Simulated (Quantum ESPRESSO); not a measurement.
# Mn2Ge (F-43m) in Quantum ESPRESSO: reference runs

How does Mn2Ge come out in PBE? The cell is run as given.

Program: Quantum ESPRESSO 7.5. These are calculated values, not measurements. Logs are shortened: lines on timing, memory, paths and dates and some standing lists are left out, and cuts for length are marked.

## Step 1: The structure

Symmetry: F-43m, No. 216, cubic system. Conventional cell: a = 5.462 Å, b = 5.462 Å, c = 5.462 Å, α = 90.00°, β = 90.00°, γ = 90.00°. Ge (site symmetry -43m) has 4 Mn at 2.37 Å as nearest neighbours. Around Mn (site symmetry -43m) lie 4 Mn at 2.37 Å. Around Mn (site symmetry -43m) lie 4 Ge at 2.37 Å and 4 Mn at 2.37 Å.

The cell comes from a database or a generator and needn't be the stable form of this composition.

## Step 2: Single point, PBE, collinear spin, ferromagnetic start

Input file pw.in:

```
&CONTROL
  calculation = 'scf'
  prefix = 'pwscf'
  outdir = './tmp'
  pseudo_dir = './pseudo'
  tprnfor = .true.
  tstress = .true.
  disk_io = 'low'
/
&SYSTEM
  ibrav = 0
  nat = 3
  ntyp = 2
  ecutwfc = 65
  ecutrho = 780
  nbnd = 34
  occupations = 'smearing'
  smearing = 'fd'
  degauss = 0.00367493
  nspin = 2
  starting_magnetization(1) = 0
  starting_magnetization(2) = 0.2667
/
&ELECTRONS
  conv_thr = 6d-10
  electron_maxstep = 120
  mixing_beta = 0.3
/
ATOMIC_SPECIES
Ge    72.6300 ge_pbe_v1.4.uspp.F.UPF
Mn    54.9380 mn_pbe_v1.5.uspp.F.UPF
CELL_PARAMETERS angstrom
   0.0000000000    2.7309590000    2.7309590000
   2.7309590000    0.0000000000    2.7309590000
   2.7309590000    2.7309590000    0.0000000000
ATOMIC_POSITIONS crystal
Ge     0.7500000000    0.7500000000    0.7500000000
Mn     0.2500000000    0.2500000000    0.2500000000
Mn     0.0000000000    0.0000000000    0.0000000000
K_POINTS automatic
8 8 8 0 0 0
```

Input file pp_density.in:

```
&INPUTPP
  prefix = 'pwscf'
  outdir = './tmp'
  filplot = 'density.dat'
  plot_num = 0
/
&PLOT
  nfile = 1
  filepp(1) = 'density.dat'
  iflag = 3
  output_format = 6
  fileout = 'density.cube'
/
```

Input file pp_potential.in:

```
&INPUTPP
  prefix = 'pwscf'
  outdir = './tmp'
  filplot = 'potential.dat'
  plot_num = 11
/
&PLOT
  nfile = 1
  filepp(1) = 'potential.dat'
  iflag = 3
  output_format = 6
  fileout = 'potential.cube'
/
```

Input file pp_spin.in:

```
&INPUTPP
  prefix = 'pwscf'
  outdir = './tmp'
  filplot = 'spin.dat'
  plot_num = 6
/
&PLOT
  nfile = 1
  filepp(1) = 'spin.dat'
  iflag = 3
  output_format = 6
  fileout = 'spin.cube'
/
```

Potentials or basis: SSSP 1.3 efficiency PBE.

On the command line:

```sh
$ OMP_NUM_THREADS=1 mpirun -n 2 pw.x -nk 2 -in pw.in > pw.out
$ OMP_NUM_THREADS=1 mpirun -n 1 pp.x -in pp_density.in > pp_density.out
$ OMP_NUM_THREADS=1 mpirun -n 1 pp.x -in pp_potential.in > pp_potential.out
$ OMP_NUM_THREADS=1 mpirun -n 1 pp.x -in pp_spin.in > pp_spin.out
```

pw.out:

```text
This program is part of the open-source Quantum ESPRESSO suite
     for quantum simulation of materials; please cite
         "P. Giannozzi et al., J. Phys.:Condens. Matter 21 395502 (2009);
         "P. Giannozzi et al., J. Phys.:Condens. Matter 29 465901 (2017);
         "P. Giannozzi et al., J. Chem. Phys. 152 154105 (2020);
     in publications or presentations arising from this work. More details at

     Message from routine setup:
     using ibrav=0 with symmetry is DISCOURAGED, use correct ibrav instead

     K-points division:     npool     =       2
     Subspace diagonalization in iterative solution of the eigenvalue problem:
     a serial algorithm will be used

     G-vector sticks info
     --------------------
     sticks:   dense  smooth     PW     G-vecs:    dense   smooth      PW
     Sum        2869     955    283               101333    19579    3143

     Using Slab Decomposition

     bravais-lattice index     =            0
     lattice parameter (alat)  =       7.2984  a.u.
     unit-cell volume          =     274.8984 (a.u.)^3
     number of atoms/cell      =            3
     number of atomic types    =            2
     number of electrons       =        44.00
     number of Kohn-Sham states=           34
     kinetic-energy cutoff     =      65.0000  Ry
     charge density cutoff     =     780.0000  Ry
     scf convergence threshold =      6.0E-10
     mixing beta               =       0.3000
     number of iterations used =            8  plain     mixing
     Exchange-correlation=  SLA  PW   PBX  PBC
                           (   1   4   3   4   0   0   0)

     celldm(1)=   7.298423  celldm(2)=   0.000000  celldm(3)=   0.000000
     celldm(4)=   0.000000  celldm(5)=   0.000000  celldm(6)=   0.000000

     crystal axes: (cart. coord. in units of alat)
               a(1) = (   0.000000   0.707107   0.707107 )
               a(2) = (   0.707107   0.000000   0.707107 )
               a(3) = (   0.707107   0.707107   0.000000 )

     reciprocal axes: (cart. coord. in units 2 pi/alat)
               b(1) = ( -0.707107  0.707107  0.707107 )
               b(2) = (  0.707107 -0.707107  0.707107 )
               b(3) = (  0.707107  0.707107 -0.707107 )

     PseudoPot. # 1 for Ge read from file:
     ge_pbe_v1.4.uspp.F.UPF
     Pseudo is Ultrasoft + core correction, Zval = 14.0
     Generated by new atomic code, or converted to UPF format
     Using radial grid of  873 points,  6 beta functions with:
                l(1) =   0
                l(2) =   0
                l(3) =   1
                l(4) =   1
                l(5) =   2
                l(6) =   2
     Q(r) pseudized with  8 coefficients,  rinner =    1.400   1.400   1.400
                                                       1.400   1.400

     PseudoPot. # 2 for Mn read from file:
     mn_pbe_v1.5.uspp.F.UPF
     Pseudo is Ultrasoft + core correction, Zval = 15.0
     Generated by new atomic code, or converted to UPF format
     Using radial grid of  859 points,  6 beta functions with:
                l(1) =   0
                l(2) =   0
                l(3) =   1
                l(4) =   1
                l(5) =   2
                l(6) =   2
     Q(r) pseudized with  8 coefficients,  rinner =    0.950   0.950   0.950
                                                       0.950   0.950

     atomic species   valence    mass     pseudopotential
     Ge               14.00    72.63000     Ge( 1.00)
     Mn               15.00    54.93800     Mn( 1.00)

     Starting magnetic structure
     atomic species   magnetization
     Ge              0.000
     Mn              0.267

     24 Sym. Ops. (no inversion) found

   Cartesian axes

     site n.     atom                  positions (alat units)
         1        Ge     tau(   1) = (   1.0606602   1.0606602   1.0606602  )
         2        Mn     tau(   2) = (   0.3535534   0.3535534   0.3535534  )
         3        Mn     tau(   3) = (   0.0000000   0.0000000   0.0000000  )

     number of k points=    29  Fermi-Dirac smearing, width (Ry)=  0.0037
                       cart. coord. in units 2pi/alat
        k(    1) = (   0.0000000   0.0000000   0.0000000), wk =   0.0019531
        k(    2) = (   0.0883883   0.0883883  -0.0883883), wk =   0.0156250
        k(    3) = (   0.1767767   0.1767767  -0.1767767), wk =   0.0156250
        k(    4) = (   0.2651650   0.2651650  -0.2651650), wk =   0.0156250
        k(    5) = (  -0.3535534  -0.3535534   0.3535534), wk =   0.0078125
        k(    6) = (   0.1767767   0.0000000   0.0000000), wk =   0.0117188
[... 21 lines left out ...]
        k(   28) = (  -0.7071068   0.1767767  -0.0000000), wk =   0.0234375
        k(   29) = (  -0.7071068   0.3535534   0.0000000), wk =   0.0117188

     Dense  grid:   101333 G-vectors     FFT dimensions: (  72,  72,  72)

     Smooth grid:    19579 G-vectors     FFT dimensions: (  40,  40,  40)

     Check: negative core charge=   -0.000014
     Generating pointlists ...
     new r_m :   0.2526 (alat units)  1.8436 (a.u.) for type    1
     new r_m :   0.2526 (alat units)  1.8436 (a.u.) for type    2

     Initial potential from superposition of free atoms

     starting charge      42.9990, renormalised to      44.0000
     Starting wfcs are   35 randomized atomic wfcs

     Self-consistent Calculation

     iteration #  1     ecut=    65.00 Ry     beta= 0.30
     Davidson diagonalization with overlap
     ethr =  1.00E-02,  avg # of iterations =  4.7

     total energy              =    -635.67601533 Ry
     estimated scf accuracy    <       1.44763438 Ry

     total magnetization       =     4.05 Bohr mag/cell
     absolute magnetization    =     4.31 Bohr mag/cell
[... 298 lines left out ...]
     total magnetization       =     0.00 Bohr mag/cell
     absolute magnetization    =     0.00 Bohr mag/cell

     iteration # 32     ecut=    65.00 Ry     beta= 0.30
     Davidson diagonalization with overlap
     ethr =  2.63E-12,  avg # of iterations =  2.1

     Magnetic moment per site  (integrated on atomic sphere of radius R)
     atom   1 (R=0.253)  charge= 11.6975  magn= -0.0000
     atom   2 (R=0.253)  charge= 13.0528  magn= -0.0001
     atom   3 (R=0.253)  charge= 13.2395  magn=  0.0002

     End of self-consistent calculation

 ------ SPIN UP ------------

          k = 0.0000 0.0000 0.0000 (  2421 PWs)   bands (ev):

   -63.9316 -63.5473 -32.7441 -32.7441 -32.7441 -32.3059 -32.3059 -32.3059
    -8.6545  -8.6545  -8.6545  -8.6470  -8.6470   4.1853  12.6125  12.6125
    12.6125  13.0266  13.0266  14.2185  14.2185  14.2185  16.4040  16.4040
    20.3874  20.3874  20.3874  20.6134  24.1610  24.1610  24.1610  26.7004
    26.7005  26.7005

          k = 0.0884 0.0884-0.0884 (  2451 PWs)   bands (ev):
[... 145 lines left out ...]
   -63.9107 -63.5684 -32.8062 -32.7914 -32.6844 -32.3714 -32.2597 -32.2482
    -8.6597  -8.6516  -8.6488  -8.6459  -8.6396   6.7361  10.7978  11.3800
    12.5467  13.2801  13.8627  13.9668  14.3012  14.6606  15.6792  15.9930
    16.2353  16.6878  16.9629  20.9572  24.3777  26.6659  27.2341  28.2691
    29.3436  32.9330

          k =-0.7071 0.0000 0.0000 (  2450 PWs)   bands (ev):

   -63.9102 -63.5689 -32.8001 -32.8001 -32.6805 -32.3781 -32.2513 -32.2513
    -8.6641  -8.6493  -8.6474  -8.6474  -8.6394   6.6596  10.3800  12.7337
    13.1681  13.3204  13.3204  14.2855  14.2855  14.5983  14.8845  15.8684
    16.3347  16.3347  16.6436  20.1692  22.4329  29.6874  29.6874  30.2441
    31.2528  32.1649

          k = 0.3536 0.1768 0.0000 (  2440 PWs)   bands (ev):

   -63.9196 -63.5594 -32.7806 -32.7695 -32.7179 -32.3362 -32.2811 -32.2714
    -8.6581  -8.6519  -8.6516  -8.6442  -8.6426   5.4871  10.9297  12.2356
    12.5780  13.3791  13.6007  13.9434  14.1480  14.3324  15.8947  16.3881
    17.7614  17.9358  19.0677  21.9617  23.1194  23.8166  25.9145  26.2468
    29.5662  30.1186
[... 35 lines left out ...]
   -63.9118 -63.5672 -32.8039 -32.7871 -32.6909 -32.3638 -32.2645 -32.2508
    -8.6556  -8.6550  -8.6502  -8.6440  -8.6402   6.6231  10.7445  11.3704
    12.2402  13.4130  13.7456  13.9716  14.3358  15.0384  15.3028  16.2047
    16.3882  16.7817  17.4634  22.2325  23.8076  25.3202  26.5993  28.5407
    28.7363  32.1504

          k =-0.7071 0.1768-0.0000 (  2424 PWs)   bands (ev):

   -63.9102 -63.5689 -32.8007 -32.8005 -32.6798 -32.3769 -32.2521 -32.2514
    -8.6616  -8.6499  -8.6498  -8.6457  -8.6395   6.7259  10.5910  12.1202
    12.6909  13.3071  13.6117  13.8738  14.2071  15.0858  15.2289  15.8851
    16.2129  16.4302  16.6802  21.0926  23.1857  26.9393  28.0164  30.1188
    31.4656  32.1634

          k =-0.7071 0.3536 0.0000 (  2468 PWs)   bands (ev):

   -63.9102 -63.5689 -32.8013 -32.8010 -32.6792 -32.3757 -32.2529 -32.2516
    -8.6561  -8.6552  -8.6503  -8.6440  -8.6399   6.7965  11.0343  11.4332
    12.2652  13.2902  13.8069  13.9363  13.9387  15.2942  15.4639  15.9076
    16.1103  16.4937  16.6940  23.4508  23.7458  24.7964  25.6936  30.5121
    30.8731  32.3021

 ------ SPIN DOWN ----------

          k = 0.0000 0.0000 0.0000 (  2421 PWs)   bands (ev):

   -63.9317 -63.5471 -32.7441 -32.7441 -32.7441 -32.3058 -32.3058 -32.3058
    -8.6545  -8.6545  -8.6545  -8.6470  -8.6470   4.1853  12.6125  12.6125
    12.6125  13.0268  13.0268  14.2185  14.2185  14.2185  16.4042  16.4042
    20.3874  20.3874  20.3874  20.6134  24.1609  24.1609  24.1609  26.7002
    26.7005  26.7005

          k = 0.0884 0.0884-0.0884 (  2451 PWs)   bands (ev):
[... 145 lines left out ...]
   -63.9107 -63.5682 -32.8061 -32.7913 -32.6844 -32.3712 -32.2596 -32.2481
    -8.6597  -8.6516  -8.6488  -8.6459  -8.6396   6.7360  10.7978  11.3800
    12.5468  13.2802  13.8627  13.9668  14.3013  14.6608  15.6793  15.9930
    16.2353  16.6880  16.9630  20.9573  24.3777  26.6659  27.2341  28.2691
    29.3436  32.9330

          k =-0.7071 0.0000 0.0000 (  2450 PWs)   bands (ev):

   -63.9102 -63.5687 -32.8001 -32.8001 -32.6806 -32.3780 -32.2512 -32.2512
    -8.6641  -8.6493  -8.6474  -8.6474  -8.6394   6.6595  10.3800  12.7337
    13.1682  13.3204  13.3204  14.2855  14.2855  14.5984  14.8848  15.8684
    16.3347  16.3347  16.6438  20.1692  22.4329  29.6874  29.6874  30.2441
    31.2529  32.1649

          k = 0.3536 0.1768 0.0000 (  2440 PWs)   bands (ev):

   -63.9197 -63.5592 -32.7806 -32.7695 -32.7179 -32.3360 -32.2810 -32.2713
    -8.6581  -8.6519  -8.6516  -8.6442  -8.6426   5.4871  10.9297  12.2356
    12.5781  13.3791  13.6007  13.9435  14.1481  14.3324  15.8949  16.3883
    17.7614  17.9358  19.0677  21.9617  23.1194  23.8166  25.9145  26.2468
    29.5662  30.1186
[... 35 lines left out ...]
   -63.9118 -63.5671 -32.8038 -32.7870 -32.6909 -32.3636 -32.2643 -32.2506
    -8.6556  -8.6550  -8.6502  -8.6440  -8.6402   6.6231  10.7445  11.3704
    12.2402  13.4131  13.7456  13.9716  14.3359  15.0385  15.3029  16.2047
    16.3882  16.7817  17.4635  22.2325  23.8076  25.3202  26.5993  28.5407
    28.7363  32.1504

          k =-0.7071 0.1768-0.0000 (  2424 PWs)   bands (ev):

   -63.9102 -63.5687 -32.8007 -32.8005 -32.6798 -32.3767 -32.2520 -32.2513
    -8.6616  -8.6499  -8.6498  -8.6458  -8.6395   6.7259  10.5910  12.1202
    12.6909  13.3071  13.6117  13.8738  14.2072  15.0859  15.2290  15.8851
    16.2129  16.4302  16.6803  21.0926  23.1856  26.9393  28.0164  30.1188
    31.4656  32.1633

          k =-0.7071 0.3536 0.0000 (  2468 PWs)   bands (ev):

   -63.9102 -63.5687 -32.8013 -32.8010 -32.6792 -32.3755 -32.2528 -32.2514
    -8.6561  -8.6552  -8.6503  -8.6440  -8.6399   6.7964  11.0344  11.4333
    12.2653  13.2903  13.8069  13.9364  13.9388  15.2943  15.4640  15.9076
    16.1105  16.4937  16.6942  23.4509  23.7458  24.7963  25.6936  30.5120
    30.8731  32.3020

     the Fermi energy is    15.2451 ev

!    total energy              =    -636.03814057 Ry
     estimated scf accuracy    <          2.2E-10 Ry
     smearing contrib. (-TS)   =      -0.00127985 Ry
     internal energy E=F+TS    =    -636.03686072 Ry

     The total energy is F=E-TS. E is the sum of the following terms:
     one-electron contribution =    -312.83127938 Ry
     hartree contribution      =     187.13252030 Ry
     xc contribution           =    -111.44439592 Ry
     ewald contribution        =    -398.89370572 Ry

     total magnetization       =     0.00 Bohr mag/cell
     absolute magnetization    =     0.00 Bohr mag/cell

     convergence has been achieved in  32 iterations

     Forces acting on atoms (cartesian axes, Ry/au):

     atom    1 type  1   force =     0.00000000    0.00000000    0.00000000
     atom    2 type  2   force =    -0.00000000   -0.00000000    0.00000000
     atom    3 type  2   force =     0.00000000    0.00000000   -0.00000000

     Total force =     0.000000     Total SCF correction =     0.000000

     Computing stress (Cartesian axis) and pressure

          total   stress  (Ry/bohr**3)                   (kbar)     P=       -4.59
  -0.00003123   0.00000000   0.00000000           -4.59        0.00        0.00
   0.00000000  -0.00003123   0.00000000            0.00       -4.59        0.00
   0.00000000   0.00000000  -0.00003123            0.00        0.00       -4.59

=------------------------------------------------------------------------------=
   JOB DONE.
=------------------------------------------------------------------------------=
```

It took 2.7 min on 2 MPI ranks of Intel Xeon Platinum 8375C at 2.90GHz (Ice Lake), shared host; peak memory 0.62 GiB.

Results:

| Quantity | Value |
| --- | --- |
| Free energy | -8653.7398 eV |
| Pressure | -0.5 GPa |
| Band gap on the k mesh | none (metal or under the smearing width) |
| Net moment | 0.00 μB per cell |
| Absolute moment | 0.00 μB per cell |
| Valence electrons inside the program's atomic spheres | Ge 11.70; Mn 13.05, 13.24 |

Caveat: the starting moments collapsed, and a magnetic state may lie lower.
